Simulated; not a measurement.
# A point defect in Si: Ga on a Si site, part 2 of 3

A defect calculation: Ga on a Si site in Si, supercell of 32 sites.

DFT PBE, scalar-relativistic, plane waves, PAW.

## 5. Dielectric tensors of the host

input.yaml reads:

```yaml
crystal:
  lattice:
    - [0.0, 2.7350468812, 2.7350468812]
    - [2.7350468812, 0.0, 2.7350468812]
    - [2.7350468812, 2.7350468812, 0.0]
  atoms:
    - { symbol: Si, position: [0.75, 0.75, 0.75] }
    - { symbol: Si, position: [0.5, 0.5, 0.5] }
basis:
  ecutwfc: 420
kpoints:
  mp_grid: { grid: [8, 8, 8] }
hamiltonian:
  xc: pbe
scf:
  occupations: { method: fixed }
output: {}
phonons:
  method: dfpt
  dielectric: true
  rigid_motions: translations
```

On the command line:

```console
> dft run input.yaml --threads 4 --pin off --max-ram 8192MiB --backend cpu --events-out ev --progress --plain --runs-dir out
```

Output:

```text
Warning: RAYON_NUM_THREADS=4 ignored (pool sized by the plan → 4); use --threads N
Engine: dft, x86_64-unknown-linux-gnu
Pseudopotentials: kind: paw
Pseudopotential: Si, paw, valence charge 4, recommended cutoff 420 eV (normal), Si.paw
Functional definition: PBE
  parameter kappa = 0.804
  parameter beta = 0.06672455060314922
  exchange = pbe_x(kappa = kappa, mu = beta*pi^2/3)
  correlation = pbe_c(beta = beta)
Crystal: 2 atoms, lattice volume = 40.919 Å³
Basis set: ecut = 420 eV, 821 PW (Γ), exchange–correlation on 64×64×64 points (8 copies of the dense FFT grid, shifted against one another)
Bands: 8, of which v1, the nominal top of the filled ones, is band 4 counted from 1 (3 counted from 0)
Symmetry: 48 space group operations
k-points: 95 of 512 (irreducible under 4 space group operations, time reversal used)
Non-local potential: Si, projectors of the file, l = 0: 2, l = 1: 2, l = 2: 2
PAW form: soft (Blöchl's): semilocal exchange-correlation on the pseudo side does not see the compensation charge
PAW one-centre angular grid: Si, 110 points (default); XC on 64 Gauss nodes
Initial density: superposition of atomic densities (neutral atoms: chi_scale 0, normalization atom), corrected by the library's trained network
Initial wavefunctions: pseudopotential atomic-orbital guess
Functional: x = pbe(κ = 0.804, μ = 0.2195149727645171), c = pbe(β = 0.06672455060314922)
SCF iter   1: F=—  HF=-1271.616113 eV  |F-HF|=—  |Δ(HF+E_count)|=         —  Δρ=1.24e-3  dr2=3.95e-4  ethr=1.77e-3  ⟨swp⟩=4.3  Hψ=5471  notcnv=0  defer=169
preconditioner: auto → none  [insulator: Δε(μ)=0.647 eV  Ē_g=9.378 eV  n_scr=8 (ndim 8)  ℏωp=16.4 eV  f_vac=0.000  ε∞_Penn≈4.1]
SCF iter   2: F=—  HF=-1271.616449 eV  |F-HF|=—  |Δ(HF+E_count)|=   3.36e-4  Δρ=5.14e-4  dr2=6.09e-5  ethr=4.94e-6  ⟨swp⟩=2.1  Hψ=2020  notcnv=0  defer=181
SCF iter   3: F=—  HF=-1271.616495 eV  |F-HF|=—  |Δ(HF+E_count)|=   4.55e-5  Δρ=9.36e-5  dr2=2.27e-6  ethr=7.62e-7  ⟨swp⟩=2.0  Hψ=1140  notcnv=0  defer=169
SCF iter   4: F=—  HF=-1271.616497 eV  |F-HF|=—  |Δ(HF+E_count)|=   2.68e-6  Δρ=1.22e-5  dr2=4.08e-8  ethr=2.84e-8  ⟨swp⟩=2.0  Hψ=1140  notcnv=0  defer=56
SCF iter   5: F=—  HF=-1271.616497 eV  |F-HF|=—  |Δ(HF+E_count)|=   8.35e-7  Δρ=1.04e-6  dr2=1.68e-10  ethr=5.10e-10  ⟨swp⟩=2.9  Hψ=1163  notcnv=0  defer=26
SCF iter   6: F=-1271.616497 eV  HF=-1271.616497 eV  |F-HF|=2.27e-13  |Δ(HF+E_count)|=  3.78e-10  Δρ=2.65e-8  dr2=2.52e-13  ethr=1.25e-12  ⟨swp⟩=7.6  Hψ=4789  notcnv=0
SCF 1 converged in 6 iterations: F = -1271.616497 eV  dr2 = 2.52e-13
NSCF: frozen V_eff on 34 k-points
DFPT response loops at Γ: preconditioner auto → none (the input reference at scf.mixing.eps_inf says where Resta's filter doesn't serve); β = 0.50; Broyden in place of MSR1
── the response to a field inside a basis, on 8×8×8 k-points: an SCF that follows is theirs, and a resumed run solves both again ──
Bands: 5, of which v1, the nominal top of the filled ones, is band 4 counted from 1 (3 counted from 0)
k-points: 60 of 512 (irreducible under 12 space group operations)
Initial density: handed on by an earlier stage of this run
Initial wavefunctions: pseudopotential atomic-orbital guess (no wavefunctions were taken with the density)
Eigensolver: Dense (60 Hₖ)
SCF iter   1: F=—  HF=-1271.620017 eV  |F-HF|=—  |Δ(HF+E_count)|=         —  Δρ=1.12e-4  dr2=5.61e-6  ethr=1.00e-1
preconditioner: auto → none  [insulator: Δε(μ)=0.852 eV  Ē_g=7.181 eV  n_scr=8 (ndim 8)  ℏωp=16.4 eV  f_vac=0.000  ε∞_Penn≈6.2]
SCF iter   2: F=—  HF=-1271.620017 eV  |F-HF|=—  |Δ(HF+E_count)|=   5.86e-7  Δρ=4.77e-5  dr2=8.75e-7  ethr=7.01e-8
SCF iter   3: F=-1271.620017 eV  HF=-1271.620017 eV  |F-HF|=5.27e-9  |Δ(HF+E_count)|=   5.91e-8  Δρ=4.87e-6  dr2=5.78e-9  ethr=1.09e-8
SCF 1 converged in 3 iterations: F = -1271.620017 eV  dr2 = 5.78e-9
DFPT response loops at Γ: mixed as the last ones told, above
WARN: field response: ε∞ stands inside a basis, on 8×8×8 points; the force constants stand on the 8×8×8 k-mesh, whose period is 11.16 times the interband length at k = (0.0000, 0.0000, 0.0000), direct gap 2.551 eV, under 14: take them and everything formed from them as unconverged, and compare with a denser kpoints.mp_grid
SCF converged after 6 iterations
Free energy (F): -1271.616497 eV
Harris-Foulkes:  -1271.616497 eV  (|F-HF|=2.27e-13)
Internal energy: -1271.616497 eV  (E = F + TS)
E sigma→0 (E₀):  -1271.616497 eV
Fermi energy:    6.005167 eV
--- Per-component energies (eV) ---
  E_band       = 8.031158
  E_kinetic    = 80.156525
  E_local      = -56.161364  (includes V_loc(G=0)·N_el)
  E_nonlocal   = 51.743673
  E_hartree    = 15.187323
  E_xc         = -110.122672
  E_vxc        = -93.154805  (∫ρ·V_xc dr)
  E_paw        = -1025.533991  (= ΣΔE_a)
  E_vpaw       = -4.927527  (= ΣTr[D̂ρ^β])
  E_aug_tail   = 0.000013  (compensation charges beyond the density's cutoff)
  E_ewald      = -226.886004
  E_smearing   = -0.000000  (= −TS)
  E_closure    = 0.000000  (closes the sum)
  Σ components = -1271.616497   (vs F -1271.616497, Δ=0.00e0)
--- Band table (eV; the first three rows and the last of 95) ---
  k-point 0: bands = ["-5.8086", "6.0052", "6.0052", "6.0052", "8.5564", "8.5564", "8.5564", "9.1216"]
  k-point 1: bands = ["-5.6083", "4.4126", "5.7223", "5.7223", "8.4404", "8.9720", "8.9720", "10.5251"]
  k-point 2: bands = ["-5.0242", "2.1175", "5.2593", "5.2593", "7.9566", "9.4903", "9.4903", "12.7442"]
  k-point 94: bands = ["-1.5884", "-1.5884", "2.2449", "2.2449", "10.2743", "10.2743", "10.9285", "10.9285"]
--- Phonons (Γ-DFPT): 1 representative perturbation + reference, on 95 of 512 k-points (Σ response iterations 3) ---
  k mesh reduced under 4 symmetry operations, with k and −k counted as one. Each operation leaves every solved perturbation unchanged. A smaller set is not considered because the run solves the response to a homogeneous field
  ASR residual: 1.069e-6 → 0.000e0 eV/Å²; symmetrization residual: 2.019e-14 eV/Å²
  ASR residual per site (eV/Å²): 1.07e-6 1.07e-6
  Γ frequencies (cm⁻¹): 0.00 0.00 0.00 502.96 502.96 502.96
  ε∞ (high-frequency dielectric tensor):
       12.982324     0.000000     0.000000
        0.000000    12.982324     0.000000
        0.000000     0.000000    12.982324
  ε⁰ (static dielectric tensor: ions relaxed, cell fixed):
       12.982324     0.000000     0.000000
        0.000000    12.982324     0.000000
        0.000000     0.000000    12.982324
  ε⁰ − ε∞ (ionic part):
        0.000000    -0.000000     0.000000
       -0.000000     0.000000    -0.000000
        0.000000    -0.000000     0.000000
  softest optical mode at Γ: 502.96 cm⁻¹; the repairs (sum rule, projections) moved no ω² at Γ by more than (0.10 cm⁻¹)²
  Born effective charges Z* (e; rows j = field, columns β = displacement):
    site 0:
        -0.00000   -0.00000   -0.00000
        -0.00000    0.00000    0.00000
         0.00000    0.00000   -0.00000
    site 1:
         0.00000    0.00000    0.00000
         0.00000   -0.00000   -0.00000
        -0.00000   -0.00000    0.00000
  Z* charge neutrality: 8.703e-4 e pre-enforcement
  solved inside a basis spanned on kpoints, on 8×8×8 k-points, its susceptibility summed on 12×12×12: ε∞ is read to err by 4.4e-2, Z* by 4.7e-3 e (field_mesh: kpoints solves on kpoints)
  optical modes at Γ without the LO–TO term, one row a degenerate level:
      ω (cm⁻¹)  modes    IR ((D/Å)²/amu)
        502.96      3             0.0000
  optical modes at Γ + LO–TO along q̂ = [1.0000, 0.0000, 0.0000]:
      ω (cm⁻¹)  modes    IR ((D/Å)²/amu)
        502.96      3             0.0000
  optical modes at Γ + LO–TO along q̂ = [0.0000, 1.0000, 0.0000]:
      ω (cm⁻¹)  modes    IR ((D/Å)²/amu)
        502.96      3             0.0000
  optical modes at Γ + LO–TO along q̂ = [0.0000, 0.0000, 1.0000]:
      ω (cm⁻¹)  modes    IR ((D/Å)²/amu)
        502.96      3             0.0000
```

It took 11 s on 4 threads of Intel Xeon at 2.70GHz, shared host; peak memory 0.46 GiB.

The static tensor (mean 12.98) goes into the defect inputs, where it screens the image charges.

## 6. Reference: the perfect crystal in the supercell

input.yaml reads:

```yaml
crystal:
  lattice:
    - [5.4700937624, -5.4700937624, 5.4700937624]
    - [-5.4700937624, 5.4700937624, 5.4700937624]
    - [-5.4700937624, -5.4700937624, -5.4700937624]
  atoms:
    - { symbol: Si, position: [0.25, 0.0, 0.0] }
    - { symbol: Si, position: [0.5, 0.0, 0.75] }
    - { symbol: Si, position: [0.75, 0.0, 0.5] }
    - { symbol: Si, position: [0.0, 0.25, 0.0] }
    - { symbol: Si, position: [0.25, 0.25, 0.75] }
    - { symbol: Si, position: [0.0, 0.0, 0.25] }
    - { symbol: Si, position: [0.75, 0.5, 0.0] }
    - { symbol: Si, position: [0.5, 0.25, 0.5] }
    - { symbol: Si, position: [0.75, 0.25, 0.25] }
    - { symbol: Si, position: [0.0, 0.5, 0.75] }
    - { symbol: Si, position: [0.5, 0.75, 0.0] }
    - { symbol: Si, position: [0.25, 0.5, 0.5] }
    - { symbol: Si, position: [0.75, 0.75, 0.75] }
    - { symbol: Si, position: [0.5, 0.5, 0.25] }
    - { symbol: Si, position: [0.0, 0.75, 0.5] }
    - { symbol: Si, position: [0.25, 0.75, 0.25] }
    - { symbol: Si, position: [0.25, 0.0, 0.25] }
    - { symbol: Si, position: [0.5, 0.0, 0.0] }
    - { symbol: Si, position: [0.75, 0.0, 0.75] }
    - { symbol: Si, position: [0.0, 0.25, 0.25] }
    - { symbol: Si, position: [0.25, 0.25, 0.0] }
    - { symbol: Si, position: [0.0, 0.0, 0.5] }
    - { symbol: Si, position: [0.75, 0.5, 0.25] }
    - { symbol: Si, position: [0.5, 0.25, 0.75] }
    - { symbol: Si, position: [0.75, 0.25, 0.5] }
    - { symbol: Si, position: [0.0, 0.5, 0.0] }
    - { symbol: Si, position: [0.5, 0.75, 0.25] }
    - { symbol: Si, position: [0.25, 0.5, 0.75] }
    - { symbol: Si, position: [0.75, 0.75, 0.0] }
    - { symbol: Si, position: [0.5, 0.5, 0.5] }
    - { symbol: Si, position: [0.0, 0.75, 0.75] }
    - { symbol: Si, position: [0.25, 0.75, 0.5] }
basis:
  ecutwfc: 420
  xc_grid: 2
kpoints:
  mp_grid: { grid: [2, 2, 2], shift: [0.5, 0.5, 0.5] }
hamiltonian:
  xc: pbe
scf:
  occupations: { method: gaussian, width: 0.01 }
output:
  forces: true
  stress: true
  eigenvalues: true
  write_density: true
  write_potential: true
  elf: true
  volumetric_format: npy
```

On the command line:

```console
> dft run input.yaml --threads 4 --pin off --max-ram 8192MiB --backend cpu --events-out ev --progress --plain --runs-dir out
```

Output:

```text
Warning: RAYON_NUM_THREADS=4 ignored (pool sized by the plan → 4); use --threads N
[... 8 set-up lines as earlier in the session ...]
Crystal: 32 atoms, lattice volume = 654.703 Å³
Basis set: ecut = 420 eV, 12839 PW (Γ), exchange–correlation on 128×128×128 points (8 copies of the dense FFT grid, shifted against one another)
Bands: 96, of which v1, the nominal top of the filled ones, is band 64 counted from 1 (63 counted from 0)
Symmetry: 768 space group operations
Space group: Fd-3m (ITA 227), of the structure as read, at distance tolerance 8.7e-5 Å
k-points: 2 of 8
[... 6 set-up lines as earlier in the session ...]
SCF iter   1: F=—  HF=-20345.848211 eV  |F-HF|=—  |Δ(HF+E_count)|=         —  Δρ=1.24e-3  dr2=6.23e-3  ethr=1.77e-3  ⟨swp⟩=6.0  Hψ=874  notcnv=0  defer=21
preconditioner: auto → Resta (q_TF=auto, 2.079 Å⁻¹)  ε∞=5.4  [insulator: Δε(μ)=1.393 eV  Ē_g=7.841 eV  σ=0.010 eV  W_gap=1.00  n_scr=86 (ndim 8)  ℏωp=16.4 eV  f_vac=0.000  D(μ)=0.00/eV (n_scr^D=0)  ε∞_Penn≈5.4]
SCF iter   2: F=—  HF=-20345.852228 eV  |F-HF|=—  |Δ(HF+E_count)|=   4.02e-3  Δρ=6.30e-4  dr2=1.57e-3  ethr=4.86e-6  ⟨swp⟩=3.0  Hψ=345  notcnv=0  defer=41
SCF iter   3: F=—  HF=-20345.853025 eV  |F-HF|=—  |Δ(HF+E_count)|=   7.96e-4  Δρ=1.14e-4  dr2=7.87e-5  ethr=1.23e-6  ⟨swp⟩=3.0  Hψ=297  notcnv=0  defer=41
SCF iter   4: F=—  HF=-20345.852664 eV  |F-HF|=—  |Δ(HF+E_count)|=   3.61e-4  Δρ=3.12e-5  dr2=9.92e-6  ethr=6.15e-8  ⟨swp⟩=1.0  Hψ=151  notcnv=0  defer=41
SCF iter   5: F=—  HF=-20345.852666 eV  |F-HF|=—  |Δ(HF+E_count)|=   2.23e-6  Δρ=5.88e-6  dr2=1.25e-7  ethr=7.75e-9  ⟨swp⟩=3.5  Hψ=265  notcnv=0  defer=41
SCF iter   6: F=-20345.852666 eV  HF=-20345.852666 eV  |F-HF|=3.93e-9  |Δ(HF+E_count)|=   1.63e-7  Δρ=2.05e-6  dr2=2.09e-8  ethr=7.81e-11  ⟨swp⟩=15.0  Hψ=1373  notcnv=0
SCF 1 converged in 6 iterations: F = -20345.852666 eV  dr2 = 2.09e-8
SCF converged after 6 iterations
Free energy (F): -20345.852666 eV
Harris-Foulkes:  -20345.852666 eV  (|F-HF|=3.93e-9)
Internal energy: -20345.852666 eV  (E = F + TS)
E sigma→0 (E₀):  -20345.852666 eV
Fermi energy:    5.957420 eV
--- Per-component energies (eV) ---
  E_band       = 128.608978
  E_kinetic    = 1282.638863
  E_local      = -898.819132  (includes V_loc(G=0)·N_el)
  E_nonlocal   = 827.977230
  E_hartree    = 243.106774
  E_xc         = -1762.009754
  E_vxc        = -1490.535057  (∫ρ·V_xc dr)
  E_paw        = -16408.570793  (= ΣΔE_a)
  E_vpaw       = -78.863683  (= ΣTr[D̂ρ^β])
  E_aug_tail   = 0.000204  (compensation charges beyond the density's cutoff)
  E_ewald      = -3630.176059
  E_smearing   = -0.000000  (= −TS)
  E_closure    = -0.000000  (closes the sum)
  Σ components = -20345.852666   (vs F -20345.852666, Δ=0.00e0)
--- Forces (eV/Å), atoms counted from 1 ---
  atom   1  Si     0.00000000    -0.00000000     0.00000000
  atom   2  Si    -0.00000000     0.00000000     0.00000000
  atom   3  Si     0.00000000     0.00000000    -0.00000000
  atom   4  Si    -0.00000000    -0.00000000     0.00000000
  atom   5  Si    -0.00000000    -0.00000000    -0.00000000
  atom   6  Si    -0.00000000     0.00000000     0.00000000
  atom   7  Si    -0.00000000     0.00000000     0.00000000
  atom   8  Si    -0.00000000     0.00000000     0.00000000
  atom   9  Si     0.00000000     0.00000000     0.00000000
  atom  10  Si    -0.00000000     0.00000000     0.00000000
  atom  11  Si    -0.00000000     0.00000000     0.00000000
  atom  12  Si    -0.00000000    -0.00000000    -0.00000000
  atom  13  Si     0.00000000     0.00000000     0.00000000
  atom  14  Si    -0.00000000    -0.00000000    -0.00000000
  atom  15  Si     0.00000000     0.00000000     0.00000000
  atom  16  Si    -0.00000000     0.00000000     0.00000000
  atom  17  Si     0.00000000    -0.00000000    -0.00000000
  atom  18  Si     0.00000000    -0.00000000     0.00000000
  atom  19  Si    -0.00000000     0.00000000     0.00000000
  atom  20  Si    -0.00000000    -0.00000000     0.00000000
  atom  21  Si     0.00000000    -0.00000000     0.00000000
  atom  22  Si    -0.00000000    -0.00000000     0.00000000
  atom  23  Si    -0.00000000     0.00000000    -0.00000000
  atom  24  Si     0.00000000     0.00000000    -0.00000000
  atom  25  Si    -0.00000000     0.00000000     0.00000000
  atom  26  Si    -0.00000000    -0.00000000     0.00000000
  atom  27  Si    -0.00000000     0.00000000    -0.00000000
  atom  28  Si     0.00000000    -0.00000000     0.00000000
  atom  29  Si    -0.00000000    -0.00000000     0.00000000
  atom  30  Si     0.00000000     0.00000000     0.00000000
  atom  31  Si    -0.00000000    -0.00000000    -0.00000000
  atom  32  Si    -0.00000000    -0.00000000     0.00000000
  max |Σ_I F_I| component: 1.40e-26 eV/Å
--- Stress (GPa, compression-positive) ---
        0.041194      -0.000000       0.000000
        0.000000       0.041194       0.000000
       -0.000000      -0.000000       0.041194
  P = ⅓ Tr σ = 0.0412 GPa (0.412 kbar)
--- Band table (eV) ---
  k-point 0: bands = ["-5.0234", "-5.0234", "-5.0234", "-5.0234", "-3.1457", "-3.1457", "-3.1457", "-3.1457", "-3.1457", "-3.1457", "-3.1457", "-3.1457", "-3.1457", "-3.1457", "-3.1457", "-3.1457", "-0.3190", "-0.3190", "-0.3190", "-0.3190", "-0.3190", "-0.3190", "-0.3190", "-0.3190", "-0.3190", "-0.3190", "-0.3190", "-0.3190", "2.1183", "2.1183", "2.1183", "2.1183", "2.5435", "2.5435", "2.5435", "2.5435", "2.5435", "2.5435", "2.5435", "2.5435", "2.5435", "2.5435", "2.5435", "2.5435", "3.8455", "3.8455", "3.8455", "3.8455", "3.8455", "3.8455", "3.8455", "3.8455", "3.8455", "3.8455", "3.8455", "3.8455", "5.2601", "5.2601", "5.2601", "5.2601", "5.2601", "5.2601", "5.2601", "5.2601", "7.5456", "7.5456", "7.5456", "7.5456", "7.5456", "7.5456", "7.5456", "7.5456", "7.5456", "7.5456", "7.5456", "7.5456", "7.9575", "7.9575", "7.9575", "7.9575", "9.4908", "9.4908", "9.4908", "9.4908", "9.4908", "9.4908", "9.4908", "9.4908", "10.4348", "10.4348", "10.4348", "10.4348", "10.4348", "10.4348", "10.4348", "10.4348"]
  k-point 1: bands = ["-5.5399", "-4.5038", "-4.5038", "-4.5038", "-4.5038", "-3.6811", "-3.6811", "-3.6811", "-3.6811", "-3.4582", "-2.7557", "-2.7557", "-2.7557", "-2.7557", "-1.6682", "-1.6682", "-1.6682", "-1.6682", "-0.5140", "-0.5140", "-0.5140", "-0.5140", "-0.2912", "-0.2912", "-0.2912", "-0.2912", "0.2913", "1.7354", "1.7354", "1.7354", "1.7354", "1.8765", "1.8765", "1.8765", "1.8765", "2.6669", "2.6669", "2.6669", "2.6669", "3.3536", "3.3536", "3.3536", "3.3536", "3.4527", "3.4527", "3.4804", "3.4804", "3.4804", "3.4804", "3.5842", "3.5842", "3.5842", "3.5842", "4.6049", "4.6049", "4.6049", "4.6049", "4.6512", "4.7624", "4.7624", "4.7624", "4.7624", "5.2189", "5.2189", "6.6547", "7.5808", "7.9901", "7.9901", "7.9901", "7.9901", "8.0167", "8.3124", "8.3124", "8.3124", "8.3124", "8.4454", "8.4454", "8.4454", "8.4454", "8.8676", "8.8676", "8.8676", "8.8676", "9.6103", "9.6103", "9.6103", "9.6103", "9.6720", "9.6720", "9.8247", "9.8247", "9.8247", "9.8247", "9.8657", "9.8657", "9.8657"]
```

It took 7.7 s on 4 threads of Intel Xeon at 2.70GHz, shared host; peak memory 1.2 GiB.

Density in a lattice plane of the grid's cell (edges 9.47 and 9.47 Å, at 0.000 of the third edge), which holds Si.

Ten even steps from '0' (0.02 e/Å³) to '9' (0.56 e/Å³):
```
001364367774574100000000
001355433358984210112110
001121101248985333455310
000000000147547776346310
000000000252039993025200
000000001364367774574100
112110001355433358984210
455310001121101248985333
346310000000000147547776
025200000000000252039993
574100000000001364367774
984210112110001355433358
985333455310001121101248
547776346310000000000147
039993025200000000000252
367774574100000000001364
433358984210112110001355
101248985333455310001121
000147547776346310000000
000252039993025200000000
```
Columns run along the first of these edges and rows up along the second, over one cell in 24 and 20 even steps from the bottom left corner. Atoms in the plane (fractional): Si at (0.25, 0.00), Si at (0.50, 0.75), Si at (0.75, 0.50), Si at (1.00, 0.25), Si at (0.25, 0.25), Si at (0.50, 0.00), Si at (0.75, 0.75), Si at (1.00, 0.50).

ELF in the same plane.

Ten even steps from '0' (0.01) to '9' (0.96):
```
002553269973566300000000
002565456679997421234310
001343212479997665456520
000000000366537996235520
000000001442539993524410
000000002553269973566300
234310002565456679997421
456520001343212479997665
235520000000000366537996
524410000000001442539993
566300000000002553269973
997421234310002565456679
997665456520001343212479
537996235520000000000366
539993524410000000001442
269973566300000000002553
456679997421234310002565
212479997665456520001343
000366537996235520000000
001442539993524410000000
```
Columns run along the first of these edges and rows up along the second, over one cell in 24 and 20 even steps from the bottom left corner. Atoms in the plane (fractional): Si at (0.25, 0.00), Si at (0.50, 0.75), Si at (0.75, 0.50), Si at (1.00, 0.25), Si at (0.25, 0.25), Si at (0.50, 0.00), Si at (0.75, 0.75), Si at (1.00, 0.50).

Both are smooth fields of the valence electrons: close to the nuclei they are not physical.

Maxima of ELF outside the ion cores: 0.96 on the Si–Si line, 1.2 Å from Si.

The supercell's rows, in vectors of the relaxed cell: -1 3 -1; 3 -1 -1; -1 -1 -1.

## 7. The defect cell

The atom at (0.250, 0.000, 0.000) of the supercell is replaced. The other atoms start on their ideal sites.

(Part 2 of 3 ends here.)
